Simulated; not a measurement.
# CHFOSe: inputs that go wrong

Aim: try 3 inputs for CHFOSe as typed, read how each ends, and find what has to change.

The runs use an electronic-structure code, Gaussian basis; the settings change from run to run.

## 1. The molecule

An earlier PBE0-D4 in a triple-zeta def2 set relaxation fixed the geometry.

SMILES `OC(F)=[Se]`, 5 atoms, charge 0, spin multiplicity 1.

Atoms are counted from 1 here; the program's logs count them from 0.

Bond lengths: O1–C2 1.310 Å, O1–H5 0.968 Å, C2–F3 1.306 Å, C2–Se4 1.768 Å. Angles: C2–O1–H5 107.3°, O1–C2–F3 108.3°, O1–C2–Se4 127.8°, F3–C2–Se4 123.9°.

## 2. Input 1

The input, in.yaml:

```yaml
crystal:
  periodic: [false, false, false]
  atoms:
    - {symbol: O, position_ang: [0.308905, 0.980095, 0.145568]}
    - {symbol: C, position_ang: [0.168747, -0.321171, 0.078871]}
    - {symbol: F, position_ang: [1.209576, -0.875797, 0.640614]}
    - {symbol: Se, position_ang: [-1.168915, -1.231742, -0.632534]}
    - {symbol: H, position_ang: [-0.468412, 1.374915, -0.274018]}
basis:
  gaussian: {orbitals: "6-31G*"}
total_charge: 1
magnetization: {spin_polarized: true, initial_magnetization: 1}
hamiltonian: {xc: {name: HF}}
correlation: {method: ccsd, electrons: all}
scf: {lower_state_search: full}
smearing: {width: 0.1}
```

Launch:

```sh
$ dft run in.yaml --threads 2 --pin off --events-out ev --progress --plain --max-ram 4352MiB
```

Output:

```text
Error: YAML parse error: error: line 16 column 1: unknown field `smearing`, expected one of crystal, accuracy, basis, kpoints, hamiltonian, magnetization, projection, total_charge, correlation, batch, efield, external_charges, scf, relax, neb, saddle, md, ramp, phonons, dielectric, real_time, elastic, magnetic_configurations, gw, evaluate, workflow, output, checkpoint, execution
  --> <input>:16:1
   |
14 | correlation: {method: ccsd, electrons: all}
15 | scf: {lower_state_search: full}
16 | smearing: {width: 0.1}
   | ^ unknown field `smearing`, expected one of crystal, accuracy, basis, kpoints, hamiltonian, magnetization, projection, total_charge, correlation, batch, efield, external_charges, scf, relax, neb, saddle, md, ramp, phonons, dielectric, real_time, elastic, magnetic_configurations, gw, evaluate, workflow, output, checkpoint, execution
```

Run time: 0.05 s. Hardware: 2 threads of Arm Neoverse V1, shared host.

Diagnosis: Refused before any calculation. The input holds a key that doesn't belong there. It also asks for charge 1 and multiplicity 2, another species or state than the molecule above. To mend it, remove the key, or spell it as the input reference has it, and set charge and spin to those of the species named.

## 3. Input 2

The input, in.yaml:

```yaml
crystal:
  periodic: [false, false, false]
  atoms:
    - {symbol: O, position_ang: [0.185343, 0.686066, 0.101897]}
    - {symbol: C, position_ang: [0.101248, -0.224820, 0.047322]}
    - {symbol: F, position_ang: [0.846703, -0.613058, 0.448430]}
    - {symbol: Se, position_ang: [-0.701349, -0.739045, -0.442774]}
    - {symbol: H, position_ang: [-0.281047, 0.962441, -0.164411]}
basis:
  gaussian: {orbitals: def2-SVP, final_grid: {core_spheres: 20, valence_spheres: 16, degree: 47}, point_charges: [{charge: 1.00, position_ang: [4.368, 0.165, 0.456]}]}
hamiltonian: {xc: {name: HF}}
correlation: {method: mp2}
output: {forces: true}
```

The command is unchanged.

Output, shortened:

```text
Functional definition: HF
  name "HF"
  cite "Fock, Z. Phys. 61, 126 (1930) doi:10.1007/BF01340294"
  parent pbe
[...]
754 factors; integrals over basis functions are off by at most 6.2e-4 eV
[...]
mean field -71010.90960657 eV, -2609.6027951182 hartree, gradient 2.7e-6 eV, S^2 0.000000; 0 other end points of the search recorded, 0 dependent functions left out
12 core orbitals not correlated: weight in the atoms' cores, before any rotation towards them, 0.999 or more for the frozen orbitals, at most 0.001 for the correlated occupied ones
reference -71010.90960657 eV, -2609.6027951182 hartree; 17, 17 occupied and 50, 50 virtual orbitals, 754 factors
second order -18.98943113 eV of doubles, -0.00000000 eV of singles
[...]
Total energy: -71029.89903770 eV, -2610.3006438408 hartree
Atom 0 at     0.185343     0.686066     0.101897 Å, force    65.897493    64.083104    39.066016 eV/Å
Atom 1 at     0.101248    -0.224820     0.047322 Å, force    55.248915    22.953985    36.240995 eV/Å
Atom 2 at     0.846703    -0.613058     0.448430 Å, force    71.125508   -40.142167    38.941729 eV/Å
Atom 3 at    -0.701349    -0.739045    -0.442774 Å, force  -132.838081   -87.587415   -80.446425 eV/Å
Atom 4 at    -0.281047     0.962441    -0.164411 Å, force   -59.503686    40.715033   -33.813745 eV/Å
Dipole moment:     0.286411     0.468891     0.222489 e Å
```

Wall time 1.4 s (2 threads of Arm Neoverse V1, shared host).

What is wrong: It ended without an error, which proves nothing about the input. The geometry is squeezed well below its size. The shortest distance is 0.60 Å (O1–H5), against 0.97 Å in the relaxed molecule. Its energy is no property of the relaxed molecule. Fix: use the relaxed coordinates, and remove the point charge.

## 4. Input 3

The input, in.yaml:

```yaml
crystal:
  periodic: [true, true, true]
  atoms:
    - {symbol: O, position_ang: [0.308905, 0.980095, 0.145568]}
    - {symbol: C, position_ang: [0.168747, -0.321171, 0.078871]}
    - {symbol: F, position_ang: [1.209576, -0.875797, 0.640614]}
    - {symbol: Se, position_ang: [-1.168915, -1.231742, -0.632534]}
    - {symbol: H, position_ang: [-0.468412, 1.374915, -0.274018]}
basis:
  gaussian: {orbitals: def2-SVPD}
magnetization: {spin_polarized: true, initial_magnetization: 0}
hamiltonian: {xc: {name: r2SCAN}}
```

The command is unchanged.

Output:

```text
Error: YAML parse error: error: line 2 column 3: crystal: missing field `lattice` (a structure is typed as `lattice` and `atoms`, a molecule's as `atoms` in Å alone, or read from a run's directory, `checkpoint`)
 --> <input>:2:3
  |
1 | crystal:
2 |   periodic: [true, true, true]
  |   ^ crystal: missing field `lattice` (a structure is typed as `lattice` and `atoms`, a molecule's as `atoms` in Å alone, or read from a run's directory, `checkpoint`)
3 |   atoms:
4 |     - {symbol: O, position_ang: [0.308905, 0.980095, 0.145568]}
  |
```

It took 0.05 s on 2 threads of Arm Neoverse V1, shared host.

What is wrong: The program refused the input. The molecule is marked periodic without a cell. Fix: set periodic to false, or give a lattice.

## 5. Summary

```csv
input,level,ended,cause,time
1,CCSD/6-31G*,refused,the input holds a key that doesn't belong there,0.05 s
2,MP2/def2-SVP,converged,the geometry is squeezed well below its size,1.4 s
3,r2SCAN/def2-SVPD,refused,the molecule is marked periodic without a cell,0.05 s
```

**Reading.** 2 refused, 1 converged. A refusal costs next to no computing time. The dangerous case is the input that converges on a wrong geometry, charge, spin, basis or grid: often only a look at the input shows it.
